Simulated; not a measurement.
# Ir: energy over volume and magnetic moment, part 2 of 3

Aim: map the energy of Ir (P6_3/mmc, No. 194; 2 atoms in the cell) over two coordinates, and find its wells, ridges and stiffness.

DFT LDA, scalar-relativistic, plane waves, PAW.

### 4 Full relaxation

This is Ir in the hcp structure; at room conditions it is fcc.

File input.yaml:

```yaml
crystal:
  lattice:
    - [2.7033621813, 0.0, 0.0]
    - [-1.3516810907, 2.3411803247, 0.0]
    - [0.0, 0.0, 4.3869982194]
  atoms:
    - { symbol: Ir, position: [0.6666666667, 0.3333333333, 0.75] }
    - { symbol: Ir, position: [0.3333333333, 0.6666666667, 0.25] }
basis:
  ecutwfc: 420
kpoints:
  mp_grid: { grid: [18, 18, 10] }
hamiltonian:
  xc: lda
  pseudopotentials: { kind: paw, paw: { folder: soft_1 } }
scf:
  occupations: { method: gaussian, width: 0.1 }
output:
  forces: true
  stress: true
  eigenvalues: true
  write_density: true
  write_potential: true
  elf: true
  volumetric_format: npy
relax:
  adjacent_minimum: "off"
  f_tol: 0.005
  max_steps: 80
  cell: { stress_tol: 0.05 }
```

Command:

```console
$ dft run input.yaml --threads 2 --pin off --max-ram 4096MiB --backend cpu --events-out ev --progress --plain --runs-dir out
```

Output:

```text
Warning: <dir> the record states the generating functional pbe (its physics header spells it `PBE`), which answers neither for hamiltonian.xc's functional nor for the lda family's — results may be inconsistent (PPs are generated against a specific XC)
Warning: RAYON_NUM_THREADS=2 ignored (pool sized by the plan → 2); use --threads N
Engine: dft, aarch64-unknown-linux-gnu
Pseudopotentials: kind: paw
Pseudopotential: Ir, paw, valence charge 17, recommended cutoff 420 eV (normal), <dir>
Functional definition: SPW92
  exchange = slater_x
  correlation = pw_c
Crystal: 2 atoms, lattice volume = 27.766 Å³
Basis set: ecut = 420 eV, 549 PW (Γ)
Bands: 21, of which v1, the nominal top of the filled ones, is band 17 counted from 1 (16 counted from 0)
Symmetry: 24 space group operations
Space group: P63/mmc (ITA 194), of the structure as read, at distance tolerance 3.0e-5 Å
k-points: 222 of 3240
Non-local potential: Ir, projectors of the file, l = 0: 3, l = 1: 2, l = 2: 2, l = 3: 1
PAW form: soft (Blöchl's): semilocal exchange-correlation on the pseudo side does not see the compensation charge
PAW frozen core: Ir, regenerated for the run's functional, and the local potential with it (the file was generated under x = pbe(κ = 0.804, μ = 0.2195149727645171), c = pbe(β = 0.06672455060314922))
PAW one-centre angular grid: Ir, 590 points (default); XC on 64 Gauss nodes
Initial density: superposition of atomic densities (chi_scale 0.1, normalization cell)
Initial wavefunctions: pseudopotential atomic-orbital guess
Functional: x = slater, c = lda
SCF iter   1: F=—  HF=-23329.140878 eV  |F-HF|=—  |Δ(HF+E_count)|=         —  Δρ=4.48e-2  dr2=4.82e-1  ethr=3.10e-3  ⟨swp⟩=4.5  Hψ=18382  notcnv=0
preconditioner: auto → none  [metal: Δε(μ)=0.005 eV  Ē_g=8.317 eV  σ=0.100 eV  W_gap=0.03  n_scr=8 (ndim 8)  ℏωp=29.9 eV  f_vac=0.000  D(μ)=1.88/eV (n_scr^D=22)  sad-step TF]
SCF iter   2: F=—  HF=-23329.013031 eV  |F-HF|=—  |Δ(HF+E_count)|=   1.28e-1  Δρ=2.56e-2  dr2=1.53e-1  ethr=1.42e-3  ⟨swp⟩=2.0  Hψ=7201  notcnv=0  defer=43
SCF iter   3: F=—  HF=-23328.956920 eV  |F-HF|=—  |Δ(HF+E_count)|=   5.61e-2  Δρ=1.48e-3  dr2=2.03e-4  ethr=4.50e-4  ⟨swp⟩=2.0  Hψ=7363  notcnv=0  defer=43
SCF iter   4: F=—  HF=-23328.957135 eV  |F-HF|=—  |Δ(HF+E_count)|=   2.15e-4  Δρ=1.42e-4  dr2=4.75e-6  ethr=5.98e-7  ⟨swp⟩=2.1  Hψ=7737  notcnv=0  defer=43
SCF iter   5: F=—  HF=-23328.957134 eV  |F-HF|=—  |Δ(HF+E_count)|=   8.13e-7  Δρ=2.83e-5  dr2=8.63e-8  ethr=1.40e-8  ⟨swp⟩=2.0  Hψ=6644  notcnv=0  defer=43
SCF iter   6: F=-23328.957134 eV  HF=-23328.957134 eV  |F-HF|=3.64e-9  |Δ(HF+E_count)|=   1.40e-8  Δρ=7.11e-6  dr2=6.47e-9  ethr=2.54e-10  ⟨swp⟩=6.0  Hψ=28277  notcnv=0
SCF 1 converged in 6 iterations: F = -23328.957134 eV  dr2 = 6.47e-9
relax step   1: F+E_penalty+E_count = -23328.95713438 eV  Δ(F+E_penalty+E_count) = +0.000e0 eV  max|allowed force component| = 1.249e-16 eV/Å  Δτ_max = 0.0000 Å  P = +0.470 GPa  Ω = 27.766 Å³  (6 SCF iters, dr2 threshold 1.00e-7 eV, accepted)
Crystal: 2 atoms, lattice volume = 27.859 Å³
Initial density: handed on by an earlier stage of this run
Initial wavefunctions: those handed on with the density
iter 1 solved again at ethr=1.76e-8 eV; its pass at ethr=3.10e-3 eV (dr2=5.98e-6 eV) is discarded
SCF iter   1: F=—  HF=-23328.957000 eV  |F-HF|=—  |Δ(HF+E_count)|=         —  Δρ=2.09e-4  dr2=5.25e-6  ethr=1.76e-8  ⟨swp⟩=3.0  Hψ=26482  notcnv=0
preconditioner: auto → none  [metal: Δε(μ)=0.016 eV  Ē_g=8.220 eV  σ=0.100 eV  W_gap=0.09  n_scr=8 (ndim 8)  ℏωp=29.8 eV  f_vac=0.000  D(μ)=1.94/eV (n_scr^D=22)]
SCF iter   2: F=—  HF=-23328.956999 eV  |F-HF|=—  |Δ(HF+E_count)|=   1.11e-6  Δρ=9.11e-5  dr2=6.60e-7  ethr=1.54e-8  ⟨swp⟩=2.4  Hψ=6373  notcnv=0
iter 3 did not close the SCF: its close was put off for the readings that it lacked (scf_convergence_deferred on its scf_iter line)
SCF iter   3: F=-23328.956999 eV  HF=-23328.956999 eV  |F-HF|=3.13e-9  |Δ(HF+E_count)|=   4.96e-8  Δρ=1.37e-5  dr2=1.96e-8  ethr=1.94e-9  ⟨swp⟩=1.1  Hψ=4890  notcnv=0
iter 4 did not close the SCF: its close was put off for the readings that it lacked (scf_convergence_deferred on its scf_iter line)
SCF iter   4: F=-23328.956999 eV  HF=-23328.956999 eV  |F-HF|=5.46e-11  |Δ(HF+E_count)|=   1.22e-9  Δρ=1.55e-6  dr2=1.52e-10  ethr=5.76e-11  ⟨swp⟩=2.0  Hψ=6599  notcnv=0
iter 5 did not close the SCF: its close was put off for the readings that it lacked (scf_convergence_deferred on its scf_iter line)
SCF iter   5: F=-23328.956999 eV  HF=-23328.956999 eV  |F-HF|=1.09e-11  |Δ(HF+E_count)|=  6.91e-11  Δρ=1.55e-7  dr2=3.77e-12  ethr=1.00e-12  ⟨swp⟩=1.8  Hψ=6311  notcnv=0
SCF iter   6: F=-23328.956999 eV  HF=-23328.956999 eV  |F-HF|=3.64e-12  |Δ(HF+E_count)|=    0.00e0  Δρ=2.19e-8  dr2=4.65e-14  ethr=1.00e-12  ⟨swp⟩=3.9  Hψ=19099  notcnv=0
SCF 2 converged in 6 iterations: F = -23328.956999 eV  dr2 = 4.65e-14
relax step   2: F+E_penalty+E_count = -23328.95699861 eV  Δ(F+E_penalty+E_count) = +1.358e-4 eV  max|allowed force component| = 1.064e-16 eV/Å  Δτ_max = 0.0000 Å  P = -0.860 GPa  Ω = 27.859 Å³  energy of the carried Pulay correction = -3.461e-5 eV  (6 SCF iters, dr2 threshold 2.00e-7 eV, rejected (line search))
Crystal: 2 atoms, lattice volume = 27.799 Å³
iter 1 solved again at ethr=4.85e-9 eV; its pass at ethr=3.10e-3 eV (dr2=1.65e-6 eV) is discarded
SCF iter   1: F=—  HF=-23328.957192 eV  |F-HF|=—  |Δ(HF+E_count)|=         —  Δρ=1.11e-4  dr2=1.63e-6  ethr=4.85e-9  ⟨swp⟩=3.0  Hψ=26487  notcnv=0
preconditioner: auto → none  [metal: Δε(μ)=0.018 eV  Ē_g=8.241 eV  σ=0.100 eV  W_gap=0.10  n_scr=8 (ndim 8)  ℏωp=29.9 eV  f_vac=0.000  D(μ)=1.94/eV (n_scr^D=22)]
SCF iter   2: F=—  HF=-23328.957191 eV  |F-HF|=—  |Δ(HF+E_count)|=   2.92e-7  Δρ=4.75e-5  dr2=1.91e-7  ethr=4.80e-9  ⟨swp⟩=2.1  Hψ=6223  notcnv=0
SCF iter   3: F=—  HF=-23328.957192 eV  |F-HF|=—  |Δ(HF+E_count)|=   6.41e-9  Δρ=7.87e-6  dr2=6.69e-9  ethr=5.61e-10  ⟨swp⟩=1.1  Hψ=4834  notcnv=0
SCF iter   4: F=—  HF=-23328.957192 eV  |F-HF|=—  |Δ(HF+E_count)|=   1.10e-9  Δρ=7.84e-7  dr2=4.25e-11  ethr=1.97e-11  ⟨swp⟩=2.0  Hψ=6557  notcnv=0
iter 5 did not close the SCF: its close was put off for the readings that it lacked (scf_convergence_deferred on its scf_iter line)
SCF iter   5: F=-23328.957192 eV  HF=-23328.957192 eV  |F-HF|=1.09e-11  |Δ(HF+E_count)|=  3.27e-11  Δρ=7.80e-8  dr2=8.91e-13  ethr=1.00e-12  ⟨swp⟩=1.0  Hψ=4666  notcnv=0
SCF iter   6: F=-23328.957192 eV  HF=-23328.957192 eV  |F-HF|=0.00e0  |Δ(HF+E_count)|=  1.09e-11  Δρ=1.35e-8  dr2=1.44e-14  ethr=1.00e-12  ⟨swp⟩=3.5  Hψ=18154  notcnv=0
SCF 3 converged in 6 iterations: F = -23328.957192 eV  dr2 = 1.44e-14
relax step   3: F+E_penalty+E_count = -23328.95719151 eV  Δ(F+E_penalty+E_count) = -5.712e-5 eV  max|allowed force component| = 2.405e-16 eV/Å  Δτ_max = 0.0000 Å  P = -0.015 GPa  Ω = 27.799 Å³  energy of the carried Pulay correction = -1.247e-5 eV  (6 SCF iters, accepted)
Initial wavefunctions: pseudopotential atomic-orbital guess (no wavefunctions were taken with the density)
iter 1 solved again at ethr=1.17e-8 eV; its pass at ethr=3.10e-3 eV (dr2=3.96e-6 eV) is discarded
SCF iter   1: F=—  HF=-23328.957204 eV  |F-HF|=—  |Δ(HF+E_count)|=         —  Δρ=1.02e-4  dr2=6.02e-8  ethr=1.17e-8  ⟨swp⟩=3.7  Hψ=33193  notcnv=0
SCF iter   2: F=—  HF=-23328.957206 eV  |F-HF|=—  |Δ(HF+E_count)|=   1.93e-6  Δρ=5.12e-5  dr2=1.50e-8  ethr=1.77e-10  ⟨swp⟩=1.5  Hψ=5016  notcnv=0
SCF iter   3: F=—  HF=-23328.957206 eV  |F-HF|=—  |Δ(HF+E_count)|=   2.12e-7  Δρ=3.69e-7  dr2=3.36e-11  ethr=4.41e-11  ⟨swp⟩=1.0  Hψ=4662  notcnv=0
iter 4 did not close the SCF: its close was put off for the readings that it lacked (scf_convergence_deferred on its scf_iter line)
SCF iter   4: F=-23328.957206 eV  HF=-23328.957206 eV  |F-HF|=0.00e0  |Δ(HF+E_count)|=  1.09e-11  Δρ=4.91e-8  dr2=3.75e-13  ethr=1.00e-12  ⟨swp⟩=1.1  Hψ=4683  notcnv=0
iter 5 did not close the SCF: its close was put off for the readings that it lacked (scf_convergence_deferred on its scf_iter line)
SCF iter   5: F=-23328.957206 eV  HF=-23328.957206 eV  |F-HF|=3.64e-12  |Δ(HF+E_count)|=  3.64e-12  Δρ=1.34e-8  dr2=2.90e-14  ethr=1.00e-12  ⟨swp⟩=1.0  Hψ=4662  notcnv=0
iter 6 did not close the SCF: its close was put off for the readings that it lacked (scf_convergence_deferred on its scf_iter line)
SCF iter   6: F=-23328.957206 eV  HF=-23328.957206 eV  |F-HF|=7.28e-12  |Δ(HF+E_count)|=  1.09e-11  Δρ=2.70e-9  dr2=1.97e-15  ethr=1.00e-12  ⟨swp⟩=1.0  Hψ=4662  notcnv=0
iter 7 did not close the SCF: its close was put off for the readings that it lacked (scf_convergence_deferred on its scf_iter line)
SCF iter   7: F=-23328.957206 eV  HF=-23328.957206 eV  |F-HF|=0.00e0  |Δ(HF+E_count)|=  7.28e-12  Δρ=4.04e-10  dr2=3.28e-17  ethr=1.00e-12  ⟨swp⟩=1.0  Hψ=4662  notcnv=0
SCF iter   8: F=-23328.957206 eV  HF=-23328.957206 eV  |F-HF|=7.28e-12  |Δ(HF+E_count)|=  7.28e-12  Δρ=1.59e-10  dr2=7.43e-18  ethr=1.00e-12  ⟨swp⟩=2.0  Hψ=11360  notcnv=0
SCF 4 converged in 8 iterations: F = -23328.957206 eV  dr2 = 7.43e-18
relax step   4: F+E_penalty+E_count = -23328.95720584 eV  Δ(F+E_penalty+E_count) = -1.434e-5 eV  max|allowed force component| = 2.267e-16 eV/Å  Δτ_max = 0.0000 Å  P = -0.015 GPa  Ω = 27.799 Å³  stress off target by 3.95e-2 GPa  SCF on the basis re-selected at this cell (its energy is not comparable with the rows above)  (8 SCF iters)
basis re-selected at this cell: Δ(F+E_penalty+E_count) = -1.434e-5 eV, ΔP = -0.000 GPa vs the last step (what re-selecting the basis moved, of the pressure what is left beyond the Pulay correction that the steps carried, after the strain that the cell walked since its last selection, with what the two solves' SCF thresholds leave and, on support functions, any second-order correction that the steps lacked; it is no measure of the basis error at this ecutwfc). This SCF's stress stands 3.95e-2 GPa from its target on what of the cell is left free (relax.cell.stress_tol is 5.00e-2 GPa) and its largest allowed force component is 2.27e-16 eV/Å (relax.f_tol is 5.00e-3 eV/Å): within both
SCF converged after 8 iterations
Free energy (F): -23328.957206 eV
Harris-Foulkes:  -23328.957206 eV  (|F-HF|=7.28e-12)
Internal energy: -23328.947519 eV  (E = F + TS)
E sigma→0 (E₀):  -23328.952362 eV
Entropy (-TS):   -0.009687 eV (-4.844 meV/atom)
Fermi energy:    26.152029 eV
--- Per-component energies (eV) ---
  E_band       = -160.992439
  E_kinetic    = 1083.354439
  E_local      = -2170.678481  (includes V_loc(G=0)·N_el)
  E_nonlocal   = 393.982541
  E_hartree    = 810.221650
  E_xc         = -459.459790
  E_vxc        = -514.889249  (∫ρ·V_xc dr)
  E_paw        = -17988.390777  (= ΣΔE_a)
  E_vpaw       = -573.205651  (= ΣTr[D̂ρ^β])
  E_aug_tail   = 0.000662  (compensation charges beyond the density's cutoff)
  E_ewald      = -4998.801129
  E_core_change = 0.823366  (= ΣΔE_core)
  E_smearing   = -0.009687  (= −TS)
  E_closure    = -0.000000  (closes the sum)
  Σ components = -23328.957206   (vs F -23328.957206, Δ=0.00e0)
--- Forces (eV/Å), atoms counted from 1 ---
  atom   1  Ir     0.00000000     0.00000000    -0.00000000
  atom   2  Ir    -0.00000000    -0.00000000     0.00000000
  max |Σ_I F_I| component: 3.70e-17 eV/Å
--- Stress (GPa, compression-positive) ---
       -0.003057      -0.000000       0.000000
       -0.000000      -0.003057      -0.000000
        0.000000      -0.000000      -0.039456
  P = ⅓ Tr σ = -0.0152 GPa (-0.152 kbar)
--- Band table (eV; the first three rows and the last of 222) ---
  k-point 0: bands = ["-67.0258", "-66.9520", "-24.2122", "-23.4660", "-23.4660", "-23.3538", "-23.3426", "-23.3426", "14.6720", "17.7230", "22.0558", "22.1587", "22.1587", "22.8421", "22.8421", "23.6746", "23.6746", "25.2876", "26.4292", "26.4292", "33.3322"]
  k-point 1: bands = ["-67.0240", "-66.9539", "-24.1921", "-23.4630", "-23.4630", "-23.3758", "-23.3457", "-23.3457", "14.7884", "17.7327", "22.0006", "22.1035", "22.1035", "22.7801", "22.7801", "23.8221", "23.8221", "24.8501", "26.4283", "26.4283", "33.9319"]
  k-point 2: bands = ["-67.0188", "-66.9591", "-24.1335", "-23.4543", "-23.4543", "-23.4392", "-23.3545", "-23.3545", "15.1274", "17.7410", "21.8523", "22.0008", "22.0008", "22.6170", "22.6170", "23.8552", "24.1928", "24.1928", "26.3984", "26.3984", "35.4224"]
  k-point 221: bands = ["-66.9373", "-66.9373", "-24.0264", "-24.0264", "-23.8440", "-23.8440", "-23.5088", "-23.5088", "19.6177", "19.6177", "20.5087", "20.5087", "21.8652", "21.8652", "23.6419", "23.6419", "26.4539", "26.4539", "33.4254", "33.4254", "34.0486"]
--- Relaxed structure (3 steps of the walk, 2 accepted, 1 SCFs on fresh bases) ---
  F+E_penalty+E_count = -23328.95720584 eV   max|allowed force component| = 2.267e-16 eV/Å   (the final SCF, on the basis selected at the relaxed cell)
  cell:  # Å, volume = 27.7994 Å³
    - [2.705242193390266, 2.888753945797428e-11, -2.7795397361448305e-31]
    - [-1.3526210967201509, 2.342808462851062, -2.2616717054711885e-20]
    - [1.8601494242878806e-33, -4.238011758550738e-20, 4.386237705289235]
  atoms:
    - { symbol: Ir, position: [0.6666666666666665, 0.33333333333333326, 0.75] }
    - { symbol: Ir, position: [0.33333333333333326, 0.6666666666666665, 0.25] }
```

Run time: 26 s. Hardware: 2 threads of Arm Neoverse N1, shared host; peak memory 0.38 GiB.

Step by step:

| step | energy from step 1 (eV/cell) | largest force component (eV/Å) | pressure (GPa) | volume (Å³) |
| --- | --- | --- | --- | --- |
| 1 | 0.0000 | 0.0000 | 0.47 | 27.77 |
| 2 | 0.0001 | 0.0000 | -0.86 | 27.86 |
| 3 | -0.0001 | 0.0000 | -0.01 | 27.80 |
| 4 | -0.0001 | 0.0000 | -0.02 | 27.80 |

Step 1 is the start. Step 4 repeats the geometry before it on a plane-wave basis chosen anew for that cell, so its energy need not be comparable with the rows above. Step 2 was tried and not accepted.

|  | before | after | change |
| --- | --- | --- | --- |
| a (Å) | 2.703 | 2.705 | +0.1 % |
| b (Å) | 2.703 | 2.705 | +0.1 % |
| c (Å) | 4.387 | 4.386 | 0.0 % |
| volume (Å³/atom) | 13.88 | 13.90 | +0.1 % |
| shortest distance (Å) | 2.692 | 2.692 | 0.0 % |
| space group (0.01 Å) | P6_3/mmc | P6_3/mmc | same |

Forces and stress were held to the start's 24 operations: a distortion of lower symmetry was not tested.

Density in a lattice plane of the grid's cell (edges 2.71 and 4.39 Å, at 0.333 of the third edge), which holds Ir.

Values in e/Å³, 12 rows by 8 columns:
```
0.50 0.33 0.37 0.66 1.57 2.70 2.41 1.18
0.91 0.44 0.52 1.55 4.99 7.61 7.02 3.67
1.22 0.50 0.62 2.23 6.84 9.49 8.95 5.18
0.91 0.44 0.52 1.55 4.99 7.61 7.02 3.67
0.50 0.33 0.37 0.66 1.57 2.70 2.41 1.18
0.37 0.34 0.34 0.40 0.49 0.57 0.55 0.45
0.50 0.61 0.59 0.47 0.38 0.34 0.35 0.40
0.91 1.46 1.37 0.79 0.44 0.33 0.35 0.51
1.22 2.14 1.98 1.04 0.49 0.35 0.37 0.59
0.91 1.46 1.37 0.79 0.44 0.33 0.35 0.51
0.50 0.61 0.59 0.47 0.38 0.34 0.35 0.40
0.37 0.34 0.34 0.40 0.49 0.57 0.55 0.45
```
Columns run along the first of these edges and rows up along the second, over one cell in 8 and 12 even steps from the bottom left corner. Atoms in the plane (fractional): Ir at (0.67, 0.75).

ELF in the same plane.

Ten even steps from ' ' (0.24) to '@' (0.59):
```
..............::------::::..
..  ....  ..--**##%%%%##++::
::..::....--**@@@@@@@@@@%%++
--..::::..==%%@@%%####@@@@##
==..::::::++%%@@##++++%%@@##
--..::::..==%%@@%%####@@@@##
::..::....--**@@@@@@@@@@%%++
..  ....  ..--**##%%%%##++::
..............::------::::..
::..    ..::::..        ..::
..        ..::....    ..::::
............................
::--------::..  ........  ..
--++++++==--..    ....    ..
==++****++--..    ....    ..
--++++++==--..    ....    ..
::--------::..  ........  ..
............................
..        ..::....    ..::::
::..    ..::::..        ..::
```
Columns run along the first of these edges and rows up along the second, over one cell in 14 and 20 even steps from the bottom left corner. Atoms in the plane (fractional): Ir at (0.67, 0.75).

Both are smooth fields of the valence electrons: close to the nuclei they are not physical.

### 5 Variant: hubbard.sites [{species: Ir, l: d, u_eff: 5.0}], hubbard.double_counting fll, preconditioner kerker, ecutwfc left out

File input.yaml:

```yaml
crystal:
  lattice:
    - [2.7052421934, 0.0, 0.0]
    - [-1.3526210967, 2.3428084629, 0.0]
    - [0.0, 0.0, 4.3862377053]
  atoms:
    - { symbol: Ir, position: [0.6666666667, 0.3333333333, 0.75] }
    - { symbol: Ir, position: [0.3333333333, 0.6666666667, 0.25] }
kpoints:
  mp_grid: { grid: [18, 18, 10] }
hamiltonian:
  xc: lda
  pseudopotentials: { kind: paw, paw: { folder: soft_1 } }
  hubbard: { sites: [{ species: Ir, l: d, u_eff: 5.0 }], double_counting: fll }
scf:
  occupations: { method: gaussian, width: 0.1 }
  mixing: { preconditioner: kerker }
output:
  forces: true
  eigenvalues: true
  stress: true
```

Command:

```console
$ dft run input.yaml --threads 2 --pin off --max-ram 4096MiB --backend cpu --events-out ev --progress --plain --runs-dir out
```

Output, shortened:

```text
Warning: <dir> the record states the generating functional pbe (its physics header spells it `PBE`), which answers neither for hamiltonian.xc's functional nor for the lda family's — results may be inconsistent (PPs are generated against a specific XC)
Warning: RAYON_NUM_THREADS=2 ignored (pool sized by the plan → 2); use --threads N
Ir: projections on atomic orbitals take those of the free atom [Kr 4d10 4f14] 5s2 5p6 5d7 6s2, of charge +0.00 (hamiltonian.pseudopotentials.projection_atoms); the dataset's partial waves leave at most 8.4e-5 of an orbital's norm unspanned inside its sphere
[...]
SCF converged after 6 iterations
Free energy (F): -23320.692345 eV
[...]
E sigma→0 (E₀):  -23320.686993 eV
Entropy (-TS):   -0.010703 eV (-5.352 meV/atom)
Fermi energy:    24.953708 eV
[...]
--- Forces (eV/Å), atoms counted from 1 ---
  atom   1  Ir     0.00000000    -0.00000000     0.00000000
  atom   2  Ir     0.00000000     0.00000000     0.00000000
[...]
--- Stress (GPa, compression-positive) ---
       -2.071048      -0.000000       0.000000
       -0.000000      -2.071048       0.000000
        0.000000       0.000000      -2.857855
  P = ⅓ Tr σ = -2.3333 GPa (-23.333 kbar)
--- Band table (eV; the first three rows and the last of 222) ---
[... band rows left out ...]
[...]
Occupation matrices written to <dir>
```

Run time: 10 s. Hardware: 2 threads of Arm Neoverse N1, shared host; peak memory 0.41 GiB.

```csv
run,ending,energy change,pressure (GPa),gap (eV),force (eV/Å),cycles,time
step 4,converged,0,0.0,0.00,0.00,-,26 s
variant,converged,+4.13 eV/atom (U changed: no physical gain or loss),-2.3,0.00,0.00,6,10 s
```

Changing the Hubbard U and mixing moves the energy by +4.13 eV/atom, and the pressure goes from 0.0 to -2.3 GPa. The U term adds an energy of its own, so the shift says nothing about which run is better.

### 6 Reference cell

File input.yaml:

```yaml
crystal:
  lattice:
    - [2.7052421934, 0.0, 0.0]
    - [-1.3526210967, 2.3428084629, 0.0]
    - [0.0, 0.0, 4.3862377053]
  atoms:
    - { symbol: Ir, position: [0.6666666667, 0.3333333333, 0.75] }
    - { symbol: Ir, position: [0.3333333333, 0.6666666667, 0.25] }
basis:
  ecutwfc: 420
kpoints:
  mp_grid: { grid: [21, 21, 12] }
hamiltonian:
  xc: lda
  pseudopotentials: { kind: paw, paw: { folder: soft_1 } }
scf:
  occupations: { method: gaussian, width: 0.15 }
output:
  forces: true
  stress: true
  eigenvalues: true
```

Command:

```console
$ dft run input.yaml --threads 2 --pin off --max-ram 4096MiB --backend cpu --events-out ev --progress --plain --runs-dir out
```

Output, shortened:

```text
[...]
SCF converged after 6 iterations
Free energy (F): -23328.961925 eV
[...]
E sigma→0 (E₀):  -23328.949992 eV
Entropy (-TS):   -0.023866 eV (-11.933 meV/atom)
Fermi energy:    26.154340 eV
[...]
--- Forces (eV/Å), atoms counted from 1 ---
  atom   1  Ir     0.00000000    -0.00000000     0.00000000
  atom   2  Ir     0.00000000     0.00000000     0.00000000
[...]
--- Stress (GPa, compression-positive) ---
       -0.082915       0.000000       0.000000
        0.000000      -0.082915       0.000000
        0.000000       0.000000       0.361214
  P = ⅓ Tr σ = 0.0651 GPa (0.651 kbar)
--- Band table (eV; the first three rows and the last of 336) ---
  k-point 0: bands = ["-67.0250", "-66.9512", "-24.2100", "-23.4661", "-23.4661", "-23.3516", "-23.3427", "-23.3427", "14.6720", "17.7236", "22.0572", "22.1583", "22.1583", "22.8418", "22.8418", "23.6751", "23.6751", "25.2879", "26.4297", "26.4297", "33.3333"]
[...]
```

It took 9.3 s on 2 threads of Arm Neoverse N1, shared host; peak memory 0.4 GiB.

### 7 Setting up the map

The energy is mapped over volume and a fixed ferromagnetic moment.

The axes are (1) volume per atom: 7 values from 11.40 to 16.40 Å³; (2) total spin moment of the cell, held fixed: 9 values from 0.0 to 1.6 μB.

Nothing else is relaxed (shape and fractional coordinates fixed). Points are written as (first, second).

Of the runs on the grid, 8 are shown in the steps below; the others differ only in the two coordinates.

(Continued in part 3 of 3.)
